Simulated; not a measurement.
# Cu: vibrations against volume, part 2 of 2

Aim: for Cu, follow the modes with volume.

DFT LDA, scalar-relativistic, plane waves, PAW. The steps go on from the part before.

## (5) The cell at 1.02 of its volume

The input, input.yaml:

```yaml
crystal:
  lattice:
    - [-1.4372904762, 1.4372904762, 1.3501908365]
    - [1.4372904762, -1.4372904762, 1.3501908365]
    - [1.4372904762, 1.4372904762, -1.3501908365]
  atoms:
    - { symbol: Cu, position: [0.0, 0.0, 0.0] }
basis:
  ecutwfc: 420
kpoints:
  mp_grid: { grid: [24, 24, 24] }
hamiltonian:
  xc: lda
scf:
  occupations: { method: fermi_dirac, width: 0.15 }
output:
  forces: true
  stress: true
  eigenvalues: true
relax:
  adjacent_minimum: "off"
  f_tol: 0.001
  max_steps: 60
  cell: { stress_tol: 0.01, fix: [volume] }
```

Command:

```sh
> dft run input.yaml --threads 1 --pin off --max-ram 3072MiB --backend cpu --events-out ev --progress --plain --runs-dir out
```

The log of the run:

```text
Warning: RAYON_NUM_THREADS=1 ignored (pool sized by the plan → 1); use --threads N
Engine: dft, x86_64-unknown-linux-gnu
Pseudopotentials: kind: paw
Pseudopotential: Cu, paw, valence charge 19, recommended cutoff 420 eV (normal), Cu.paw
Functional definition: SPW92
  exchange = slater_x
  correlation = pw_c
Crystal: 1 atoms, lattice volume = 11.157 Å³
Basis set: ecut = 420 eV, 209 PW (Γ)
Bands: 14, of which v1, the nominal top of the filled ones, is band 10 counted from 1 (9 counted from 0)
Symmetry: 16 space group operations
Space group: I4/mmm (ITA 139), of the structure as read, at distance tolerance 2.2e-5 Å
k-points: 1063 of 13824
Non-local potential: Cu, projectors of the file, l = 0: 3, l = 1: 2, l = 2: 3, l = 3: 1
PAW form: soft (Blöchl's): semilocal exchange-correlation on the pseudo side does not see the compensation charge
PAW frozen core: Cu, regenerated for the run's functional, and the local potential with it (the file was generated under x = pbe(κ = 0.804, μ = 0.2195149727645171), c = pbe(β = 0.06672455060314922))
PAW one-centre angular grid: Cu, 590 points (default); XC on 64 Gauss nodes
Initial density: superposition of atomic densities (neutral atoms: chi_scale 0, normalization atom), corrected by the library's trained network
Initial wavefunctions: pseudopotential atomic-orbital guess
Functional: x = slater, c = lda
SCF iter   1: F=—  HF=-6555.697593 eV  |F-HF|=—  |Δ(HF+E_count)|=         —  Δρ=2.45e-2  dr2=2.98e-2  ethr=1.77e-3  ⟨swp⟩=5.0  Hψ=74199  notcnv=0
preconditioner: auto → none  [metal: Δε(μ)=0.025 eV  Ē_g=17.817 eV  σ=0.150 eV  W_gap=0.04  n_scr=0 (ndim 8)  ℏωp=36.9 eV  f_vac=0.000  D(μ)=0.32/eV (n_scr^D=0)]
SCF iter   2: F=—  HF=-6555.689935 eV  |F-HF|=—  |Δ(HF+E_count)|=   7.66e-3  Δρ=1.97e-3  dr2=3.34e-4  ethr=1.57e-4  ⟨swp⟩=2.8  Hψ=32473  notcnv=0  defer=62
SCF iter   3: F=—  HF=-6555.689879 eV  |F-HF|=—  |Δ(HF+E_count)|=   5.64e-5  Δρ=1.53e-3  dr2=6.94e-5  ethr=1.76e-6  ⟨swp⟩=2.1  Hψ=21862  notcnv=0  defer=62
SCF iter   4: F=—  HF=-6555.689924 eV  |F-HF|=—  |Δ(HF+E_count)|=   4.47e-5  Δρ=3.11e-5  dr2=7.58e-8  ethr=3.65e-7  ⟨swp⟩=1.0  Hψ=14870  notcnv=0  defer=62
iter 5 did not close the SCF: its close was put off for the readings that it lacked (scf_convergence_deferred on its scf_iter line)
SCF iter   5: F=-6555.689924 eV  HF=-6555.689924 eV  |F-HF|=3.27e-11  |Δ(HF+E_count)|=   7.28e-8  Δρ=3.72e-6  dr2=2.74e-10  ethr=3.99e-10  ⟨swp⟩=2.0  Hψ=24946  notcnv=0  defer=62
SCF iter   6: F=-6555.689924 eV  HF=-6555.689924 eV  |F-HF|=2.00e-11  |Δ(HF+E_count)|=  2.18e-11  Δρ=2.57e-7  dr2=9.40e-13  ethr=1.44e-12  ⟨swp⟩=1.9  Hψ=43878  notcnv=0
SCF 1 converged in 6 iterations: F = -6555.689924 eV  dr2 = 9.40e-13
relax step   1: F+E_penalty+E_count = -6555.68992360 eV  Δ(F+E_penalty+E_count) = +0.000e0 eV  max|allowed force component| = 0.000e0 eV/Å  Δτ_max = 0.0000 Å  P = -3.501 GPa  Ω = 11.157 Å³  fix = [volume]  reactions: volume -3.501 GPa  (6 SCF iters, dr2 threshold 1.00e-7 eV, accepted)
Initial density: handed on by an earlier stage of this run
Initial wavefunctions: those handed on with the density
iter 1 solved again at ethr=1.95e-10 eV; its pass at ethr=3.10e-3 eV (dr2=3.71e-8 eV) is discarded
SCF iter   1: F=—  HF=-6555.689925 eV  |F-HF|=—  |Δ(HF+E_count)|=         —  Δρ=2.09e-5  dr2=1.37e-8  ethr=1.95e-10  ⟨swp⟩=3.1  Hψ=100036  notcnv=0
preconditioner: auto → none  [metal: Δε(μ)=0.022 eV  Ē_g=17.914 eV  σ=0.150 eV  W_gap=0.04  n_scr=0 (ndim 8)  ℏωp=36.9 eV  f_vac=0.000  D(μ)=0.32/eV (n_scr^D=0)]
iter 2 did not close the SCF: its close was put off for the readings that it lacked (scf_convergence_deferred on its scf_iter line)
SCF iter   2: F=-6555.689925 eV  HF=-6555.689925 eV  |F-HF|=1.09e-9  |Δ(HF+E_count)|=   4.93e-9  Δρ=9.15e-6  dr2=2.71e-9  ethr=7.23e-11  ⟨swp⟩=1.0  Hψ=14883  notcnv=0
iter 3 did not close the SCF: its close was put off for the readings that it lacked (scf_convergence_deferred on its scf_iter line)
SCF iter   3: F=-6555.689925 eV  HF=-6555.689925 eV  |F-HF|=2.82e-11  |Δ(HF+E_count)|=  8.73e-10  Δρ=6.69e-7  dr2=2.44e-11  ethr=1.42e-11  ⟨swp⟩=2.1  Hψ=18187  notcnv=0
iter 4 did not close the SCF: its close was put off for the readings that it lacked (scf_convergence_deferred on its scf_iter line)
SCF iter   4: F=-6555.689925 eV  HF=-6555.689925 eV  |F-HF|=7.28e-12  |Δ(HF+E_count)|=  9.09e-13  Δρ=3.18e-7  dr2=5.67e-12  ethr=1.00e-12  ⟨swp⟩=1.3  Hψ=16322  notcnv=0
iter 5 did not close the SCF: its close was put off for the readings that it lacked (scf_convergence_deferred on its scf_iter line)
SCF iter   5: F=-6555.689925 eV  HF=-6555.689925 eV  |F-HF|=1.82e-12  |Δ(HF+E_count)|=  1.82e-12  Δρ=9.10e-8  dr2=4.42e-13  ethr=1.00e-12  ⟨swp⟩=1.0  Hψ=14882  notcnv=0
SCF iter   6: F=-6555.689925 eV  HF=-6555.689925 eV  |F-HF|=1.82e-12  |Δ(HF+E_count)|=    0.00e0  Δρ=1.55e-8  dr2=1.35e-14  ethr=1.00e-12  ⟨swp⟩=1.1  Hψ=34158  notcnv=0
SCF 2 converged in 6 iterations: F = -6555.689925 eV  dr2 = 1.35e-14
relax step   2: F+E_penalty+E_count = -6555.68992499 eV  Δ(F+E_penalty+E_count) = -1.386e-6 eV  max|allowed force component| = 0.000e0 eV/Å  Δτ_max = 0.0000 Å  P = -3.500 GPa  Ω = 11.157 Å³  energy of the carried Pulay correction = -1.984e-8 eV  fix = [volume]  reactions: volume -3.500 GPa  (6 SCF iters, dr2 threshold 1.17e-8 eV, accepted)
iter 1 solved again at ethr=1.11e-7 eV; its pass at ethr=3.10e-3 eV (dr2=2.11e-5 eV) is discarded
SCF iter   1: F=—  HF=-6555.689944 eV  |F-HF|=—  |Δ(HF+E_count)|=         —  Δρ=5.05e-4  dr2=8.00e-6  ethr=1.11e-7  ⟨swp⟩=3.2  Hψ=103212  notcnv=0
preconditioner: auto → none  [metal: Δε(μ)=0.022 eV  Ē_g=17.916 eV  σ=0.150 eV  W_gap=0.04  n_scr=0 (ndim 8)  ℏωp=36.9 eV  f_vac=0.000  D(μ)=0.32/eV (n_scr^D=0)]
SCF iter   2: F=—  HF=-6555.689940 eV  |F-HF|=—  |Δ(HF+E_count)|=   4.10e-6  Δρ=2.22e-4  dr2=1.58e-6  ethr=4.21e-8  ⟨swp⟩=1.0  Hψ=14883  notcnv=0
iter 3 did not close the SCF: its close was put off for the readings that it lacked (scf_convergence_deferred on its scf_iter line)
SCF iter   3: F=-6555.689939 eV  HF=-6555.689939 eV  |F-HF|=1.94e-9  |Δ(HF+E_count)|=   5.09e-7  Δρ=1.07e-5  dr2=5.73e-9  ethr=8.31e-9  ⟨swp⟩=2.1  Hψ=18048  notcnv=0
iter 4 did not close the SCF: its close was put off for the readings that it lacked (scf_convergence_deferred on its scf_iter line)
SCF iter   4: F=-6555.689939 eV  HF=-6555.689939 eV  |F-HF|=4.46e-9  |Δ(HF+E_count)|=   3.93e-9  Δρ=7.37e-6  dr2=3.10e-9  ethr=3.02e-11  ⟨swp⟩=2.0  Hψ=24750  notcnv=0
iter 5 did not close the SCF: its close was put off for the readings that it lacked (scf_convergence_deferred on its scf_iter line)
SCF iter   5: F=-6555.689939 eV  HF=-6555.689939 eV  |F-HF|=1.82e-12  |Δ(HF+E_count)|=  8.94e-10  Δρ=4.01e-7  dr2=3.93e-12  ethr=1.63e-11  ⟨swp⟩=2.1  Hψ=20373  notcnv=0
SCF iter   6: F=-6555.689939 eV  HF=-6555.689939 eV  |F-HF|=9.09e-13  |Δ(HF+E_count)|=  4.55e-12  Δρ=4.94e-8  dr2=7.49e-14  ethr=1.00e-12  ⟨swp⟩=1.7  Hψ=35468  notcnv=0
SCF 3 converged in 6 iterations: F = -6555.689939 eV  dr2 = 7.49e-14
relax step   3: F+E_penalty+E_count = -6555.68993913 eV  Δ(F+E_penalty+E_count) = -1.414e-5 eV  max|allowed force component| = 0.000e0 eV/Å  Δτ_max = 0.0000 Å  P = -3.475 GPa  Ω = 11.157 Å³  energy of the carried Pulay correction = -4.981e-7 eV  fix = [volume]  reactions: volume -3.475 GPa  (6 SCF iters, dr2 threshold 1.08e-8 eV, accepted)
iter 1 solved again at ethr=2.50e-9 eV; its pass at ethr=3.10e-3 eV (dr2=4.75e-7 eV) is discarded
SCF iter   1: F=—  HF=-6555.689940 eV  |F-HF|=—  |Δ(HF+E_count)|=         —  Δρ=7.61e-5  dr2=1.81e-7  ethr=2.50e-9  ⟨swp⟩=3.2  Hψ=101648  notcnv=0
preconditioner: auto → none  [metal: Δε(μ)=0.005 eV  Ē_g=17.914 eV  σ=0.150 eV  W_gap=0.01  n_scr=0 (ndim 8)  ℏωp=36.9 eV  f_vac=0.000  D(μ)=0.32/eV (n_scr^D=0)]
SCF iter   2: F=—  HF=-6555.689940 eV  |F-HF|=—  |Δ(HF+E_count)|=   6.52e-8  Δρ=3.35e-5  dr2=3.58e-8  ethr=9.55e-10  ⟨swp⟩=1.0  Hψ=14882  notcnv=0
iter 3 did not close the SCF: its close was put off for the readings that it lacked (scf_convergence_deferred on its scf_iter line)
SCF iter   3: F=-6555.689940 eV  HF=-6555.689940 eV  |F-HF|=1.46e-11  |Δ(HF+E_count)|=   1.17e-8  Δρ=1.48e-6  dr2=1.06e-10  ethr=1.89e-10  ⟨swp⟩=2.1  Hψ=18059  notcnv=0
iter 4 did not close the SCF: its close was put off for the readings that it lacked (scf_convergence_deferred on its scf_iter line)
SCF iter   4: F=-6555.689940 eV  HF=-6555.689940 eV  |F-HF|=9.73e-11  |Δ(HF+E_count)|=  8.09e-11  Δρ=1.07e-6  dr2=6.56e-11  ethr=1.00e-12  ⟨swp⟩=2.3  Hψ=24144  notcnv=0
iter 5 did not close the SCF: its close was put off for the readings that it lacked (scf_convergence_deferred on its scf_iter line)
SCF iter   5: F=-6555.689940 eV  HF=-6555.689940 eV  |F-HF|=1.82e-12  |Δ(HF+E_count)|=  1.73e-11  Δρ=6.39e-8  dr2=9.89e-14  ethr=1.00e-12  ⟨swp⟩=1.9  Hψ=19350  notcnv=0
SCF iter   6: F=-6555.689940 eV  HF=-6555.689940 eV  |F-HF|=1.82e-12  |Δ(HF+E_count)|=  1.82e-12  Δρ=8.88e-9  dr2=2.28e-15  ethr=1.00e-12  ⟨swp⟩=1.6  Hψ=35930  notcnv=0
SCF 4 converged in 6 iterations: F = -6555.689940 eV  dr2 = 2.28e-15
relax step   4: F+E_penalty+E_count = -6555.68993959 eV  Δ(F+E_penalty+E_count) = -4.588e-7 eV  max|allowed force component| = 0.000e0 eV/Å  Δτ_max = 0.0000 Å  P = -3.479 GPa  Ω = 11.157 Å³  energy of the carried Pulay correction = -4.262e-7 eV  fix = [volume]  reactions: volume -3.479 GPa  (6 SCF iters, dr2 threshold 3.38e-10 eV, accepted)
Initial wavefunctions: pseudopotential atomic-orbital guess (no wavefunctions were taken with the density)
iter 1 solved again at ethr=3.32e-11 eV; its pass at ethr=3.10e-3 eV (dr2=6.30e-9 eV) is discarded
SCF iter   1: F=—  HF=-6555.689941 eV  |F-HF|=—  |Δ(HF+E_count)|=         —  Δρ=3.80e-6  dr2=2.03e-10  ethr=3.32e-11  ⟨swp⟩=4.7  Hψ=135281  notcnv=0
SCF iter   2: F=—  HF=-6555.689941 eV  |F-HF|=—  |Δ(HF+E_count)|=  4.73e-10  Δρ=1.90e-6  dr2=4.86e-11  ethr=1.07e-12  ⟨swp⟩=1.5  Hψ=17341  notcnv=0
SCF iter   3: F=—  HF=-6555.689941 eV  |F-HF|=—  |Δ(HF+E_count)|=  1.78e-10  Δρ=3.21e-7  dr2=5.84e-12  ethr=2.56e-13 (applied; sched 1.00e-12)  ⟨swp⟩=2.4  Hψ=23734  notcnv=0
iter 4 did not close the SCF: its close was put off for the readings that it lacked (scf_convergence_deferred on its scf_iter line)
SCF iter   4: F=-6555.689941 eV  HF=-6555.689941 eV  |F-HF|=1.82e-12  |Δ(HF+E_count)|=    0.00e0  Δρ=4.01e-8  dr2=6.37e-14  ethr=3.07e-14 (applied; sched 1.00e-12)  ⟨swp⟩=2.3  Hψ=20938  notcnv=0
iter 5 did not close the SCF: its close was put off for the readings that it lacked (scf_convergence_deferred on its scf_iter line)
SCF iter   5: F=-6555.689941 eV  HF=-6555.689941 eV  |F-HF|=1.82e-12  |Δ(HF+E_count)|=    0.00e0  Δρ=1.11e-8  dr2=6.92e-15  ethr=2.11e-15 (applied; sched 1.00e-12)  ⟨swp⟩=1.0  Hψ=14904  notcnv=0
iter 6 did not close the SCF: its close was put off for the readings that it lacked (scf_convergence_deferred on its scf_iter line)
SCF iter   6: F=-6555.689941 eV  HF=-6555.689941 eV  |F-HF|=9.09e-13  |Δ(HF+E_count)|=  9.09e-13  Δρ=1.00e-9  dr2=3.70e-17  ethr=2.11e-15 (applied; sched 1.00e-12)  ⟨swp⟩=1.0  Hψ=14882  notcnv=0
iter 7 did not close the SCF: its close was put off for the readings that it lacked (scf_convergence_deferred on its scf_iter line)
SCF iter   7: F=-6555.689941 eV  HF=-6555.689941 eV  |F-HF|=0.00e0  |Δ(HF+E_count)|=  9.09e-13  Δρ=1.57e-10  dr2=1.23e-18  ethr=2.11e-15 (applied; sched 1.00e-12)  ⟨swp⟩=1.0  Hψ=14882  notcnv=0
SCF iter   8: F=-6555.689941 eV  HF=-6555.689941 eV  |F-HF|=9.09e-13  |Δ(HF+E_count)|=    0.00e0  Δρ=3.85e-11  dr2=8.03e-20  ethr=1.00e-12  ⟨swp⟩=1.2  Hψ=34432  notcnv=0
SCF 5 converged in 8 iterations: F = -6555.689941 eV  dr2 = 8.03e-20
relax step   5: F+E_penalty+E_count = -6555.68994075 eV  Δ(F+E_penalty+E_count) = -1.157e-6 eV  max|allowed force component| = 0.000e0 eV/Å  Δτ_max = 0.0000 Å  P = -3.479 GPa  Ω = 11.157 Å³  fix = [volume]  reactions: volume -3.479 GPa  stress off target by 4.67e-3 GPa on what of the cell is left free  SCF on the basis re-selected at this cell (its energy is not comparable with the rows above)  (8 SCF iters)
basis re-selected at this cell: Δ(F+E_penalty+E_count) = -1.157e-6 eV, ΔP = -0.000 GPa vs the last step (what re-selecting the basis moved, of the pressure what is left beyond the Pulay correction that the steps carried, after the strain that the cell walked since its last selection, with what the two solves' SCF thresholds leave and, on support functions, any second-order correction that the steps lacked; it is no measure of the basis error at this ecutwfc). This SCF's stress stands 4.67e-3 GPa from its target on what of the cell is left free (relax.cell.stress_tol is 1.00e-2 GPa) and its largest allowed force component is 0.00e0 eV/Å (relax.f_tol is 1.00e-3 eV/Å): within both
SCF converged after 8 iterations
Free energy (F): -6555.689941 eV
Harris-Foulkes:  -6555.689941 eV  (|F-HF|=9.09e-13)
Internal energy: -6555.666839 eV  (E = F + TS)
E sigma→0 (E₀):  -6555.678390 eV
Entropy (-TS):   -0.023102 eV (-23.102 meV/atom)
Fermi energy:    17.595821 eV
--- Per-component energies (eV) ---
  E_band       = -343.189267
  E_kinetic    = 301.239054
  E_local      = -3947.743130  (includes V_loc(G=0)·N_el)
  E_nonlocal   = 393.673490
  E_hartree    = 1738.414023
  E_xc         = -89.656331
  E_vxc        = -116.287025  (∫ρ·V_xc dr)
  E_paw        = -1592.644174  (= ΣΔE_a)
  E_vpaw       = -450.899964  (= ΣTr[D̂ρ^β])
  E_aug_tail   = 0.000262  (compensation charges beyond the density's cutoff)
  E_ewald      = -3359.399692
  E_core_change = 0.449660  (= ΣΔE_core)
  E_smearing   = -0.023102  (= −TS)
  E_closure    = -0.000000  (closes the sum)
  Σ components = -6555.689941   (vs F -6555.689941, Δ=0.00e0)
--- Forces (eV/Å), atoms counted from 1 ---
  atom   1  Cu     0.00000000     0.00000000     0.00000000
  max |Σ_I F_I| component: 2.10e-31 eV/Å
--- Stress (GPa, compression-positive) ---
       -3.476910       0.000000       0.000000
        0.000000      -3.476910       0.000000
       -0.000000      -0.000000      -3.483913
  P = ⅓ Tr σ = -3.4792 GPa (-34.792 kbar)
--- Band table (eV; the first three rows and the last of 1063) ---
  k-point 0: bands = ["-94.3064", "-52.0464", "-52.0396", "-52.0396", "7.7299", "14.0852", "14.3938", "14.3938", "15.2211", "15.5519", "42.4884", "42.4884", "44.4786", "46.5994"]
  k-point 1: bands = ["-94.3061", "-52.0472", "-52.0420", "-52.0395", "7.7968", "14.0874", "14.3824", "14.4206", "15.2070", "15.5494", "41.4709", "42.5077", "44.3014", "45.7531"]
  k-point 2: bands = ["-94.3051", "-52.0494", "-52.0492", "-52.0392", "7.9960", "14.0925", "14.3491", "14.4998", "15.1684", "15.5424", "39.4646", "42.4731", "43.8730", "44.8000"]
  k-point 1062: bands = ["-94.2700", "-52.1522", "-52.1522", "-52.1398", "12.5686", "12.6322", "16.0037", "16.0037", "16.0791", "25.0551", "25.0551", "27.7966", "31.0643", "31.7706"]
--- Relaxed structure (4 steps of the walk, 4 accepted, 1 SCFs on fresh bases) ---
  F+E_penalty+E_count = -6555.68994075 eV   max|allowed force component| = 0.000e0 eV/Å   (the final SCF, on the basis selected at the relaxed cell)
  cell:  # Å, volume = 11.1569 Å³
    - [-1.4403956287294044, 1.4403956287294044, 1.344375726629077]
    - [1.4403956287294044, -1.4403956287294044, 1.344375726629077]
    - [1.4403956287294044, 1.4403956287294044, -1.344375726629077]
  atoms:
    - { symbol: Cu, position: [0.0, 0.0, 0.0] }
```

Run time: 38 s. Hardware: 1 thread of Intel Xeon Platinum 8488C (Sapphire Rapids), shared host; peak memory 0.54 GiB.

The steps of the relaxation:

```
step  energy from step 1 (eV/cell)  largest force component (eV/Å)  pressure (GPa)  volume (Å³)
   1                        0.0000                          0.0000           -3.50        11.16
   2                        0.0000                          0.0000           -3.50        11.16
   3                        0.0000                          0.0000           -3.48        11.16
   4                        0.0000                          0.0000           -3.48        11.16
   5                        0.0000                          0.0000           -3.48        11.16
```

Step 1 is the start. Step 5 repeats the geometry before it on a plane-wave basis chosen anew for that cell, so its energy need not be comparable with the rows above.

Lengths and angles in the start's conventional setting:

|  | before | after | change |
| --- | --- | --- | --- |
| a (Å) | 2.875 | 2.881 | +0.2 % |
| b (Å) | 2.875 | 2.881 | +0.2 % |
| c (Å) | 2.700 | 2.689 | -0.4 % |
| volume (Å³/atom) | 11.16 | 11.16 | 0.0 % |
| shortest distance (Å) | 2.440 | 2.441 | 0.0 % |
| space group (0.01 Å) | I4/mmm | I4/mmm | same |

The run keeps the 16 symmetry operations of the start, so it could not have lowered the symmetry.

## (6) Phonons at 1.02 V

The input, input.yaml:

```yaml
crystal:
  lattice:
    - [-1.4403956287, 1.4403956287, 1.3443757266]
    - [1.4403956287, -1.4403956287, 1.3443757266]
    - [1.4403956287, 1.4403956287, -1.3443757266]
  atoms:
    - { symbol: Cu, position: [0.0, 0.0, 0.0] }
basis:
  ecutwfc: 420
kpoints:
  mp_grid: { grid: [24, 24, 24] }
hamiltonian:
  xc: lda
scf:
  occupations: { method: fermi_dirac, width: 0.15 }
output:
  eigenvalues: true
phonons:
  method: dfpt
  eigenvectors: true
  qmesh: [2, 2, 2]
  temperatures: { t_max: 1000, t_step: 100 }
  qpath:
    path:
      - [[0.0, 0.0, 0.0], [0.0, 0.0, 0.5], [-0.5, 0.5, 0.5], [0.0, 0.0, 0.0], [0.46777987, 0.46777987, -0.46777987]]
      - [[-0.46777987, 0.53222013, 0.46777987], [-0.5, 0.5, 0.5]]
      - [[0.0, 0.0, 0.5], [0.25, 0.25, 0.25], [0.0, 0.5, 0.0], [0.0, 0.0, 0.0]]
    npoints: 8
```

Command:

```sh
> dft run input.yaml --threads 1 --pin off --max-ram 3072MiB --backend cpu --events-out ev --progress --plain --runs-dir out
```

The log of the run, cut to the lines that bear on the results:

```text
Warning: RAYON_NUM_THREADS=1 ignored (pool sized by the plan → 1); use --threads N
[...]
Pseudopotentials: kind: paw
Pseudopotential: Cu, paw, valence charge 19, recommended cutoff 420 eV (normal), Cu.paw
Functional definition: SPW92
[...]
Crystal: 1 atoms, lattice volume = 11.157 Å³
Basis set: ecut = 420 eV, 209 PW (Γ), exchange–correlation on 36×36×36 points (8 copies of the dense FFT grid, shifted against one another)
Bands: 14, of which v1, the nominal top of the filled ones, is band 10 counted from 1 (9 counted from 0)
Symmetry: 16 space group operations
k-points: 1063 of 13824
[...]
WARN: eigensolver did not converge in 3 slots of this pass, the one above among them; of largest residual over every band (k=922): 1 band(s) unlocked (lowest unlocked band 13, counted from 0; max residual 1.97e-4 eV among the unlocked bands, 1.97e-4 eV over every band); of lowest unlocked [...]
  sum rule: each row above includes the acoustic sum rule's correction from the zone centre's row sums; it moved no ω² by more than (1.05 cm⁻¹)²
  mesh force constants: q→R imaginary residual 0.00e0; ASR residual 2.596e-4 → 0.000e0 eV/Å²; symmetrization residual 2.220e-15 eV/Å²
  interpolated dispersion: 67 rows × 3 modes
  density of states and harmonic sums: on the 32×32×30 q-mesh, interpolated from the force constants of a 2×2×2 supercell (no non-analytic term)
  largest difference from the sums on the solved wave vectors: F 8.55e-2 eV, S 1.37e-4 and C_V 5.13e-5 eV/K
[...]
```

It took 4.6 min on 1 thread of Intel Xeon Platinum 8488C (Sapphire Rapids), shared host; peak memory 1.8 GiB.

Frequencies at the path's corners, from the force constants of the 2×2×2 mesh (cm⁻¹):

```
point  frequencies
    X  56i 167 262
    M  235 251 251
    Z  235 250 250
   Z0  235 250 250
    P  181 181 195
    N   49 178 261
```

Phonon density of states in bins of 10 cm⁻¹:

bin centre (cm⁻¹), share of modes (%) and a bar:
```
      -55        0.0 
      -45        0.2 
      -35        0.2 
      -25        0.2 
      -15        0.2 
       -5        0.2 
        5        0.2 
       15        0.3 #
       25        0.5 #
       35        0.8 ##
       45        1.4 ####
       55        2.1 ######
       65        2.5 #######
       75        2.8 ########
       85        3.2 #########
       95        3.7 ###########
      105        4.1 ############
      115        3.9 ###########
      125        3.4 ##########
      135        3.3 ##########
      145        3.5 ##########
      155        3.9 ###########
      165        4.8 ##############
      175        6.2 ##################
      185        5.8 #################
      195        4.9 ##############
      205        4.5 #############
      215        4.6 #############
      225        5.4 ################
      235        8.1 ########################
      245       10.3 ##############################
      255        4.8 ##############
      265        0.1
```

With imaginary modes the harmonic sums leave part of the spectrum out, so they are not quoted.

## (7) Mode Grüneisen parameters

γ = −d ln ν / d ln V from the cells at 0.98 and 1.02 of the volume, modes matched by rank (crossings can mismatch them); frequencies in cm⁻¹:

| q | 0.98 V | V | 1.02 V | γ |
| --- | --- | --- | --- | --- |
| 0.00 0.00 -0.50 | 181 | 174 | 167 | 2.06 |
| 0.00 0.00 -0.50 | 287 | 274 | 262 | 2.34 |
| 0.00 -0.50 0.00 | 49 | 49 | 49 | -0.01 |
| 0.00 -0.50 0.00 | 192 | 185 | 178 | 1.82 |
| 0.00 -0.50 0.00 | 286 | 273 | 261 | 2.33 |
| -0.50 -0.50 -0.50 | 257 | 246 | 235 | 2.23 |
| -0.50 -0.50 -0.50 | 272 | 262 | 251 | 2.02 |

The strained cells stand under 3.93 and -3.48 GPa, so B = −dP/d ln V ≈ 185 GPa.

## (8) What came out

This closing draws on all 2 parts.

| quantity | value |
| --- | --- |
| highest frequency on the q mesh | 274 cm⁻¹ |
| lowest mode on the q mesh | 55i cm⁻¹ at q = (0.000, 0.000, -0.500) |
| highest frequency on the q mesh at 0.98 V | 287 cm⁻¹ |
| highest frequency on the q mesh at 1.02 V | 262 cm⁻¹ |
| bulk modulus from the two pressures | 185 GPa |
| mode Grüneisen parameters | -0.01 to 2.34, mean 1.66 |

What this shows: The structure is dynamically unstable: at q = (0.00, 0.00, -0.50) a mode is imaginary, 55i cm⁻¹, so a larger cell with that distortion lies lower. The q mesh is coarse, so values between its points are rough. Some modes hardly move with volume. For a metal these values are sensitive to the k mesh.
